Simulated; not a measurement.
**FH₂OPSi: one molecule under many settings**

Aim: run FH₂OPSi under a spread of inputs, and see what each costs and gives.

The runs use an electronic-structure code, Gaussian basis; the settings change from run to run.

## Step 1: The relaxed structure

The geometry comes from an earlier relaxation with PBE0-D4 in a triple-zeta def2 set; it is a stationary point.

6 atoms, charge 0, spin multiplicity 1.

Atoms are counted from 1 here; the program's logs count them from 0.

Bond lengths: F1–Si2 1.617 Å, Si2–O3 1.635 Å, O3–P4 1.660 Å, P4–H5 1.423 Å, P4–H6 1.425 Å. Angles: F1–Si2–O3 101.8°, Si2–O3–P4 140.7°, O3–P4–H5 97.2°, O3–P4–H6 99.8°, H5–P4–H6 92.2°.

## Step 2: r2SCAN50/def2-TZVPD

This run has charge +1, multiplicity 2, atoms shaken by 0.08 Å, relativity set to none, the search for lower states set to off.

The input, in.yaml:

```yaml
crystal:
  periodic: [false, false, false]
  atoms:
    - {symbol: F, position_ang: [-2.054842, -0.727270, 0.031835]}
    - {symbol: Si, position_ang: [-1.600943, 0.216679, -1.078116]}
    - {symbol: O, position_ang: [-0.202901, 0.443089, -0.699003]}
    - {symbol: P, position_ang: [0.874984, 0.523271, 0.595648]}
    - {symbol: H, position_ang: [2.127885, -0.046670, -0.128866]}
    - {symbol: H, position_ang: [0.705234, -0.824228, 1.013741]}
basis:
  gaussian: {orbitals: def2-TZVPD}
total_charge: 1
magnetization: {spin_polarized: true, initial_magnetization: 1}
hamiltonian: {xc: {name: r2SCAN50}, pseudopotentials: {relativity: none}}
scf: {lower_state_search: off}
output: {forces: true}
```

Command:

```sh
$ dft run in.yaml --threads 2 --pin off --events-out ev --progress --plain --max-ram 4352MiB
```

Output, cut to the lines that bear on the results:

```text
Functional definition: r2SCAN50
  name "r2SCAN50"
  cite "Bursch, Neugebauer, Ehlert & Grimme, J. Chem. Phys. 156, 134105 (2022) doi:10.1063/5.0086040"
  cite "Furness, Kaplan, Ning, Perdew & Sun, J. Phys. Chem. Lett. 11, 8208 (2020) doi:10.1021/acs.jpclett.0c02405"
  cite "Furness, Kaplan, Ning, Perdew & Sun, J. Phys. Chem. Lett. 11, 9248 (2020) doi:10.1021/acs.jpclett.0c03077"
  parent r2scan
[...]
1166 factors; their error is unknown
[...]
mean field -21951.93478559 eV, -806.7187238144 hartree, gradient 2.2e-6 eV, S^2 0.754805; 0 other end points of the search recorded, 0 dependent functions left out
[...]
reference -21951.93479464 eV, -806.7187241472 hartree; 24, 23 occupied and 160, 161 virtual orbitals, 1166 factors
Total energy: -21951.93479464 eV, -806.7187241472 hartree
Atom 0 at    -2.054842    -0.727270     0.031835 Å, force    -1.862227    -0.590073     0.015072 eV/Å
Atom 1 at    -1.600943     0.216679    -1.078116 Å, force    -2.772263    -1.214860    -0.081778 eV/Å
Atom 2 at    -0.202901     0.443089    -0.699003 Å, force     4.114097     1.710078    -0.377253 eV/Å
Atom 3 at     0.874984     0.523271     0.595648 Å, force     2.825212    -1.599580    -0.535428 eV/Å
Atom 4 at     2.127885    -0.046670    -0.128866 Å, force    -1.881500     1.325565     0.809210 eV/Å
Atom 5 at     0.705234    -0.824228     1.013741 Å, force    -0.423320     0.368871     0.170177 eV/Å
Dipole moment:    -0.424932     0.132569    -0.645069 e Å
Checks for a lower state left out: stability, starts, cluster_reference, orbital_swaps, neighbouring_geometries, increment
```

It took 11 s on 2 threads of Arm Neoverse V1, shared host; peak memory 0.49 GiB.

Largest force 4.471 eV/Å, ⟨S²⟩ 0.755.

## Step 3: wPBEh/aug-cc-pVTZ

Options: a grid of angular degree 47, relativity set to scalar, high accuracy.

The input, in.yaml:

```yaml
crystal:
  periodic: [false, false, false]
  atoms:
    - {symbol: F, position_ang: [-2.030271, -0.732542, 0.058063]}
    - {symbol: Si, position_ang: [-1.539371, 0.208812, -1.161098]}
    - {symbol: O, position_ang: [-0.051042, 0.660816, -0.657271]}
    - {symbol: P, position_ang: [0.954839, 0.529278, 0.656882]}
    - {symbol: H, position_ang: [2.099492, 0.050620, -0.040442]}
    - {symbol: H, position_ang: [0.608554, -0.780984, 1.097764]}
basis:
  gaussian: {orbitals: aug-cc-pVTZ, final_grid: {core_spheres: 20, valence_spheres: 16, degree: 47}}
hamiltonian: {xc: {name: wPBEh}, pseudopotentials: {relativity: scalar}}
accuracy: high
output: {forces: true}
```

Launched as before.

Output, cut to the lines that bear on the results:

```text
Functional definition: wPBEh
  name "wPBEh"
  cite "Heyd, Scuseria & Ernzerhof, J. Chem. Phys. 118, 8207 (2003) doi:10.1063/1.1564060"
  cite "Krukau, Vydrov, Izmaylov & Scuseria, J. Chem. Phys. 125, 224106 (2006) doi:10.1063/1.2404663"
  cite "Heyd & Scuseria, J. Chem. Phys. 120, 7274 (2004) doi:10.1063/1.1668634"
  cite "Ernzerhof & Perdew, J. Chem. Phys. 109, 3313 (1998) doi:10.1063/1.476928"
  cite "Perdew, Burke & Ernzerhof, Phys. Rev. Lett. 77, 3865 (1996) doi:10.1103/PhysRevLett.77.3865"
  parent pbe
[...]
3728 factors; integrals over basis functions are off by at most 3.7e-9 eV
156 factors; integrals over basis functions are off by at most 1.1e-9 eV
[...]
mean field -21995.28030002 eV, -808.3116420893 hartree, gradient 4.4e-8 eV, S^2 0.000000; 0 other end points of the search recorded, 0 dependent functions left out
[...]
reference -21995.28030647 eV, -808.3116423264 hartree; 24, 24 occupied and 214, 214 virtual orbitals, 3728 factors
Total energy: -21995.28030647 eV, -808.3116423264 hartree
Relativity: scalar
Atom 0 at    -2.030271    -0.732542     0.058063 Å, force    -0.092137    -0.187581     0.246559 eV/Å
Atom 1 at    -1.539371     0.208812    -1.161098 Å, force    -0.094014     0.142506    -0.325267 eV/Å
Atom 2 at    -0.051042     0.660816    -0.657271 Å, force     0.003687     0.058995    -0.143611 eV/Å
Atom 3 at     0.954839     0.529278     0.656882 Å, force     0.176760     0.002396     0.223012 eV/Å
Atom 4 at     2.099492     0.050620    -0.040442 Å, force     0.011984    -0.000975    -0.006611 eV/Å
Atom 5 at     0.608554    -0.780984     1.097764 Å, force    -0.006280    -0.015340     0.005919 eV/Å
Dipole moment:     0.169481    -0.045284    -0.056079 e Å
```

Wall time 35 s (2 threads of Arm Neoverse V1, shared host); peak memory 1.7 GiB.

Largest force 0.367 eV/Å, dipole 0.88 D.

## Step 4: PBE-QIDH/aug-cc-pVDZ

Options: relativity set to none, high accuracy.

Changes to in.yaml since step 3:

```diff
@@ -10,4 +10,4 @@
 basis:
-  gaussian: {orbitals: aug-cc-pVTZ, final_grid: {core_spheres: 20, valence_spheres: 16, degree: 47}}
-hamiltonian: {xc: {name: wPBEh}, pseudopotentials: {relativity: scalar}}
+  gaussian: {orbitals: aug-cc-pVDZ}
+hamiltonian: {xc: {name: PBE-QIDH}, pseudopotentials: {relativity: none}}
 accuracy: high
```

Launched as before.

Output, cut to the lines that bear on the results:

```text
Functional definition: PBE-QIDH
  name "PBE-QIDH"
  cite "Brémond, Sancho-García, Pérez-Jiménez & Adamo, J. Chem. Phys. 141, 031101 (2014) doi:10.1063/1.4890314"
  cite "Perdew, Burke & Ernzerhof, Phys. Rev. Lett. 77, 3865 (1996) doi:10.1103/PhysRevLett.77.3865"
[...]
2389 factors; integrals over basis functions are off by at most 3.5e-9 eV
[...]
mean field -21940.63068559 eV, -806.3033058018 hartree, gradient 9.7e-8 eV, S^2 0.000000; 0 other end points of the search recorded, 0 dependent functions left out
12 core orbitals not correlated: weight in the atoms' cores, before any rotation towards them, 1.000 or more for the frozen orbitals, at most 0.000 for the correlated occupied ones
reference -21940.63068752 eV, -806.3033058728 hartree; 12, 12 occupied and 94, 94 virtual orbitals, 2389 factors
second order -18.90889855 eV of doubles, -0.00000000 eV of singles
[...]
Total energy: -21946.93365371 eV, -806.5349356077 hartree
Atom 0 at    -2.030271    -0.732542     0.058063 Å, force    -0.326943    -0.732477     0.999247 eV/Å
Atom 1 at    -1.539371     0.208812    -1.161098 Å, force    -0.778268     0.403752    -1.379200 eV/Å
Atom 2 at    -0.051042     0.660816    -0.657271 Å, force     0.447201     0.463796    -0.572539 eV/Å
Atom 3 at     0.954839     0.529278     0.656882 Å, force     0.628984    -0.079035     0.953360 eV/Å
Atom 4 at     2.099492     0.050620    -0.040442 Å, force     0.072923     0.007395    -0.054059 eV/Å
Atom 5 at     0.608554    -0.780984     1.097764 Å, force    -0.043897    -0.063430     0.053191 eV/Å
Dipole moment:     0.186554    -0.056651    -0.050525 e Å
```

It took 25 s on 2 threads of Arm Neoverse V1, shared host; peak memory 0.6 GiB.

Largest force 1.634 eV/Å, dipole 0.97 D.

## Step 5: HF/def2-mTZVP

Set apart from the defaults: high accuracy.

Changes to in.yaml since step 4:

```diff
@@ -10,5 +10,4 @@
 basis:
-  gaussian: {orbitals: aug-cc-pVDZ}
-hamiltonian: {xc: {name: PBE-QIDH}, pseudopotentials: {relativity: none}}
+  gaussian: {orbitals: def2-mTZVP}
+hamiltonian: {xc: {name: HF}}
 accuracy: high
-output: {forces: true}
```

Same command.

Output:

```text
Functional definition: HF
  name "HF"
  cite "Fock, Z. Phys. 61, 126 (1930) doi:10.1007/BF01340294"
  parent pbe
  exchange = exact_x
  correlation = 0
1768 factors; integrals over basis functions are off by at most 3.7e-9 eV
mean field evaluation 1: about -21909.8632 eV, gradient 4.2e1 eV
mean field evaluation 2: about -21909.9345 eV, gradient 4.2e1 eV
mean field evaluation 4: about -21913.1680 eV, gradient 3.1e0 eV
mean field evaluation 8: about -21913.2184 eV, gradient 3.5e-1 eV
mean field evaluation 16: about -21913.2190 eV, gradient 8.8e-9 eV
mean field -21913.21899995 eV, -805.2959449348 hartree, gradient 8.5e-9 eV, S^2 0.000000; 0 other end points of the search recorded, 0 dependent functions left out
reference -21913.21899995 eV, -805.2959449348 hartree; 24, 24 occupied and 69, 69 virtual orbitals, 1768 factors
Total energy: -21913.21899995 eV, -805.2959449348 hartree
```

Wall time 1.4 s (2 threads of Arm Neoverse V1, shared host).

## Step 6: CAM-B3LYP/cc-pVTZ-DK

Set apart from the defaults: D3(BJ) dispersion.

Changes to in.yaml since step 5:

```diff
@@ -10,4 +10,4 @@
 basis:
-  gaussian: {orbitals: def2-mTZVP}
-hamiltonian: {xc: {name: HF}}
-accuracy: high
+  gaussian: {orbitals: cc-pVTZ-DK}
+hamiltonian: {xc: {name: CAM-B3LYP}, dispersion: d3bj}
+output: {forces: true}
```

Launched as before.

Output, cut to the lines that bear on the results:

```text
Functional definition: CAM-B3LYP
  name "CAM-B3LYP"
  cite "Yanai, Tew & Handy, Chem. Phys. Lett. 393, 51 (2004) doi:10.1016/j.cplett.2004.06.011"
  cite "Iikura, Tsuneda, Yanai & Hirao, J. Chem. Phys. 115, 3540 (2001) doi:10.1063/1.1383587"
  cite "Becke, Phys. Rev. A 38, 3098 (1988) doi:10.1103/PhysRevA.38.3098"
  cite "Lee, Yang & Parr, Phys. Rev. B 37, 785 (1988) doi:10.1103/PhysRevB.37.785"
  cite "Vosko, Wilk & Nusair, Can. J. Phys. 58, 1200 (1980) doi:10.1139/p80-159"
[...]
  # Exact exchange under (alpha + beta erf(omega r))/r, Becke's under what is left of 1/r.
[...]
988 factors; their error is unknown
211 factors; integrals over basis functions are off by at most 1.3e-5 eV
[...]
mean field -22009.49711530 eV, -808.8341004143 hartree, gradient 3.0e-5 eV, S^2 0.000000; 0 other end points of the search recorded, 0 dependent functions left out
[...]
reference -22009.49722946 eV, -808.8341046094 hartree; 24, 24 occupied and 132, 132 virtual orbitals, 988 factors
Total energy: -22009.61188566 eV, -808.8383181473 hartree
Relativity: scalar
Atom 0 at    -2.030271    -0.732542     0.058063 Å, force    -0.037078    -0.138476     0.212496 eV/Å
Atom 1 at    -1.539371     0.208812    -1.161098 Å, force    -0.051880     0.130705    -0.290372 eV/Å
Atom 2 at    -0.051042     0.660816    -0.657271 Å, force    -0.049494     0.026441    -0.081086 eV/Å
Atom 3 at     0.954839     0.529278     0.656882 Å, force     0.187993    -0.127191     0.136950 eV/Å
Atom 4 at     2.099492     0.050620    -0.040442 Å, force    -0.049783     0.038384     0.035228 eV/Å
Atom 5 at     0.608554    -0.780984     1.097764 Å, force     0.000242     0.070137    -0.013216 eV/Å
Dipole moment:     0.177735    -0.044930    -0.034409 e Å
```

Wall time 3.3 s (2 threads of Arm Neoverse V1, shared host).

Largest force 0.323 eV/Å, dipole 0.90 D.

## Step 7: BLYP/6-31G

Options: atoms shaken by 0.15 Å, D3(BJ) with three-body dispersion, high accuracy.

The input, in.yaml:

```yaml
crystal:
  periodic: [false, false, false]
  atoms:
    - {symbol: F, position_ang: [-1.959714, -0.539201, 0.062212]}
    - {symbol: Si, position_ang: [-1.700789, 0.028869, -1.123693]}
    - {symbol: O, position_ang: [-0.093042, 0.958931, -0.655922]}
    - {symbol: P, position_ang: [1.052950, 0.562606, 0.655904]}
    - {symbol: H, position_ang: [2.149765, -0.050511, -0.003602]}
    - {symbol: H, position_ang: [0.641302, -0.825728, 1.071543]}
basis:
  gaussian: {orbitals: 6-31G}
hamiltonian: {xc: {name: BLYP}, dispersion: d3bjatm}
accuracy: high
output: {forces: true}
```

Same command.

Output, cut to the lines that bear on the results:

```text
Functional definition: BLYP
  name "BLYP"
  cite "Becke, Phys. Rev. A 38, 3098 (1988) doi:10.1103/PhysRevA.38.3098"
  cite "Lee, Yang & Parr, Phys. Rev. B 37, 785 (1988) doi:10.1103/PhysRevB.37.785"
[...]
1081 factors; integrals over basis functions are off by at most 5.0e-9 eV
[...]
mean field -21955.81726140 eV, -806.8614021688 hartree, gradient 2.3e-8 eV, S^2 0.000000; 0 other end points of the search recorded, 0 dependent functions left out
[...]
reference -21955.81730990 eV, -806.8614039515 hartree; 24, 24 occupied and 24, 24 virtual orbitals, 1081 factors
Total energy: -21956.10660656 eV, -806.8720354077 hartree
Atom 0 at    -1.959714    -0.539201     0.062212 Å, force    -5.324859   -11.516623    23.311835 eV/Å
Atom 1 at    -1.700789     0.028869    -1.123693 Å, force     6.745803    12.412905   -22.705454 eV/Å
Atom 2 at    -0.093042     0.958931    -0.655922 Å, force    -1.427255    -1.249692    -1.077902 eV/Å
Atom 3 at     1.052950     0.562606     0.655904 Å, force    -0.518806     0.235133     1.520337 eV/Å
Atom 4 at     2.149765    -0.050511    -0.003602 Å, force     0.744613    -0.230858    -1.004108 eV/Å
Atom 5 at     0.641302    -0.825728     1.071543 Å, force    -0.219496     0.349135    -0.044708 eV/Å
Dipole moment:    -0.129732    -0.411550    -0.076660 e Å
```

It took 2.5 s on 2 threads of Arm Neoverse V1, shared host.

Largest force 26.742 eV/Å, dipole 2.11 D.

## Step 8: wB97X/aug-pcseg-2

The input, in.yaml:

```yaml
crystal:
  periodic: [false, false, false]
  atoms:
    - {symbol: F, position_ang: [-2.030271, -0.732542, 0.058063]}
    - {symbol: Si, position_ang: [-1.539371, 0.208812, -1.161098]}
    - {symbol: O, position_ang: [-0.051042, 0.660816, -0.657271]}
    - {symbol: P, position_ang: [0.954839, 0.529278, 0.656882]}
    - {symbol: H, position_ang: [2.099492, 0.050620, -0.040442]}
    - {symbol: H, position_ang: [0.608554, -0.780984, 1.097764]}
basis:
  gaussian: {orbitals: aug-pcseg-2}
hamiltonian: {xc: {name: wB97X}}
output: {forces: true}
```

The command is unchanged.

Output, cut to the lines that bear on the results:

```text
Functional definition: wB97X
  name "wB97X"
  cite "Chai & Head-Gordon, J. Chem. Phys. 128, 084106 (2008) doi:10.1063/1.2834918"
  cite "Becke, J. Chem. Phys. 107, 8554 (1997) doi:10.1063/1.475007"
[...]
  # The coefficients of nought are those of the uniform gas.
[...]
      + exact_x_lr(omega)
[...]
      + integral(e_c_pw_opposite_spin*poly(b97_u_opposite, 1, cos1, cos2, cos3, cos4))
1181 factors; their error is unknown
426 factors; integrals over basis functions are off by at most 4.0e-5 eV
[...]
mean field -21966.50448757 eV, -807.2541504865 hartree, gradient 6.8e-5 eV, S^2 0.000000; 0 other end points of the search recorded, 0 dependent functions left out
[...]
reference -21966.50443513 eV, -807.2541485595 hartree; 24, 24 occupied and 214, 214 virtual orbitals, 1181 factors
Total energy: -21966.50443513 eV, -807.2541485595 hartree
Atom 0 at    -2.030271    -0.732542     0.058063 Å, force    -0.002207    -0.034500     0.063299 eV/Å
Atom 1 at    -1.539371     0.208812    -1.161098 Å, force     0.072583     0.064799    -0.063881 eV/Å
Atom 2 at    -0.051042     0.660816    -0.657271 Å, force    -0.129262    -0.021151    -0.048655 eV/Å
Atom 3 at     0.954839     0.529278     0.656882 Å, force     0.137478    -0.175065     0.009355 eV/Å
Atom 4 at     2.099492     0.050620    -0.040442 Å, force    -0.087245     0.058859     0.065984 eV/Å
Atom 5 at     0.608554    -0.780984     1.097764 Å, force     0.008653     0.107059    -0.026102 eV/Å
Dipole moment:     0.177416    -0.058953    -0.048029 e Å
```

Wall time 15 s (2 threads of Arm Neoverse V1, shared host); peak memory 0.83 GiB.

Largest force 0.223 eV/Å, dipole 0.93 D.

## Step 9: PBE0/6-31G*

Options: atoms shaken by 0.15 Å, D4 dispersion, high accuracy.

The input, in.yaml:

```yaml
crystal:
  periodic: [false, false, false]
  atoms:
    - {symbol: F, position_ang: [-2.110942, -0.648810, 0.180189]}
    - {symbol: Si, position_ang: [-1.896563, 0.001634, -0.899917]}
    - {symbol: O, position_ang: [-0.115335, 0.394871, -0.672080]}
    - {symbol: P, position_ang: [0.803739, 0.401926, 0.597909]}
    - {symbol: H, position_ang: [2.188156, -0.108526, -0.223014]}
    - {symbol: H, position_ang: [0.648692, -0.759819, 0.947153]}
basis:
  gaussian: {orbitals: "6-31G*"}
hamiltonian: {xc: {name: PBE0}, dispersion: d4}
accuracy: high
```

Same command.

Output:

```text
Functional definition: PBE0
  name "PBE0"
  cite "Adamo & Barone, J. Chem. Phys. 110, 6158 (1999) doi:10.1063/1.478522"
  cite "Perdew, Burke & Ernzerhof, Phys. Rev. Lett. 77, 3865 (1996) doi:10.1103/PhysRevLett.77.3865"
  parent pbe
  parameter a = 0.25
  parameter kappa = 0.804
  parameter beta = 0.06672455060314922
  exchange = (1 - a)*pbe_x(kappa = kappa, mu = beta*pi^2/3) + a*exact_x
  correlation = pbe_c(beta = beta)
1479 factors; integrals over basis functions are off by at most 3.7e-9 eV
mean field evaluation 1: about -21941.1369 eV, gradient 5.5e1 eV
mean field evaluation 2: about -21920.3750 eV, gradient 1.1e2 eV
mean field evaluation 4: about -21946.1321 eV, gradient 5.6e0 eV
mean field evaluation 8: about -21946.3394 eV, gradient 3.0e-1 eV
mean field evaluation 16: about -21946.3397 eV, gradient 4.9e-5 eV
mean field -21946.33971483 eV, -806.5131087567 hartree, gradient 1.5e-8 eV, S^2 0.000000; 0 other end points of the search recorded, 0 dependent functions left out
reference -21946.33971700 eV, -806.5131088364 hartree; 24, 24 occupied and 48, 48 virtual orbitals, 1479 factors
Total energy: -21946.45959691 eV, -806.5175143417 hartree
```

It took 3.1 s on 2 threads of Arm Neoverse V1, shared host.

## Step 10: wB97/x2c-TZVPPall

The input, in.yaml:

```yaml
crystal:
  periodic: [false, false, false]
  atoms:
    - {symbol: F, position_ang: [-2.030271, -0.732542, 0.058063]}
    - {symbol: Si, position_ang: [-1.539371, 0.208812, -1.161098]}
    - {symbol: O, position_ang: [-0.051042, 0.660816, -0.657271]}
    - {symbol: P, position_ang: [0.954839, 0.529278, 0.656882]}
    - {symbol: H, position_ang: [2.099492, 0.050620, -0.040442]}
    - {symbol: H, position_ang: [0.608554, -0.780984, 1.097764]}
basis:
  gaussian: {orbitals: x2c-TZVPPall}
hamiltonian: {xc: {name: wB97}}
```

The command is unchanged.

Output, cut to the lines that bear on the results:

```text
Functional definition: wB97
  name "wB97"
  cite "Chai & Head-Gordon, J. Chem. Phys. 128, 084106 (2008) doi:10.1063/1.2834918"
  cite "Becke, J. Chem. Phys. 107, 8554 (1997) doi:10.1063/1.475007"
[...]
  # The coefficients of nought are those of the uniform gas.
[...]
      + integral(e_c_pw_opposite_spin*poly(b97_u_opposite, 1, cos1, cos2, cos3, cos4))
1021 factors; their error is unknown
284 factors; integrals over basis functions are off by at most 2.6e-5 eV
[...]
mean field -22009.27230341 eV, -808.8258387298 hartree, gradient 6.7e-5 eV, S^2 0.000000; 0 other end points of the search recorded, 0 dependent functions left out
reference -22009.27229465 eV, -808.8258384078 hartree; 24, 24 occupied and 150, 150 virtual orbitals, 1021 factors
Total energy: -22009.27229465 eV, -808.8258384078 hartree
Relativity: scalar
```

It took 5.5 s on 2 threads of Arm Neoverse V1, shared host.

## Step 11: The runs in one table

```csv
level,charge,multiplicity,geometry,functions,energy (eV),time
r2SCAN50/def2-TZVPD,1,2,shaken,184,-21951.935,11 s
wPBEh/aug-cc-pVTZ,0,1,relaxed,238,-21995.280,35 s
PBE-QIDH/aug-cc-pVDZ,0,1,relaxed,118,-21946.934,25 s
HF/def2-mTZVP,0,1,relaxed,93,-21913.219,1.4 s
CAM-B3LYP/cc-pVTZ-DK,0,1,relaxed,156,-22009.612,3.3 s
BLYP/6-31G,0,1,shaken,48,-21956.107,2.5 s
wB97X/aug-pcseg-2,0,1,relaxed,238,-21966.504,15 s
PBE0/6-31G*,0,1,shaken,72,-21946.460,3.1 s
wB97/x2c-TZVPPall,0,1,relaxed,174,-22009.272,5.5 s
```

## Step 12: Outcome

```
                                         quantity                    value
                                             runs                        9
                                         quickest     HF/def2-mTZVP, 1.4 s
                                          slowest  wPBEh/aug-cc-pVTZ, 35 s
spread of total energies, same state and geometry                  96.4 eV
                  dipole, same state and geometry           0.88 to 0.97 D
```

What this shows: wPBEh/aug-cc-pVTZ took 25 times as long as HF/def2-mTZVP. The jobs differ in tasks and options as well as level. The totals spread over 96 eV; they can't be compared across methods or bases. Some of these runs are scalar-relativistic and others not, which shifts the totals of all-electron atoms past neon by eV; core potentials, where a basis has them, take the core out of the total altogether. At the PBE0-D4/def2-TZVP geometry and in the same state, runs without warnings or point charges leave forces up to 1.63 eV/Å (PBE-QIDH/aug-cc-pVDZ), against 26.7 eV/Å where the atoms were moved. At that geometry and state the dipole changes by 9 % between the lowest and highest value.
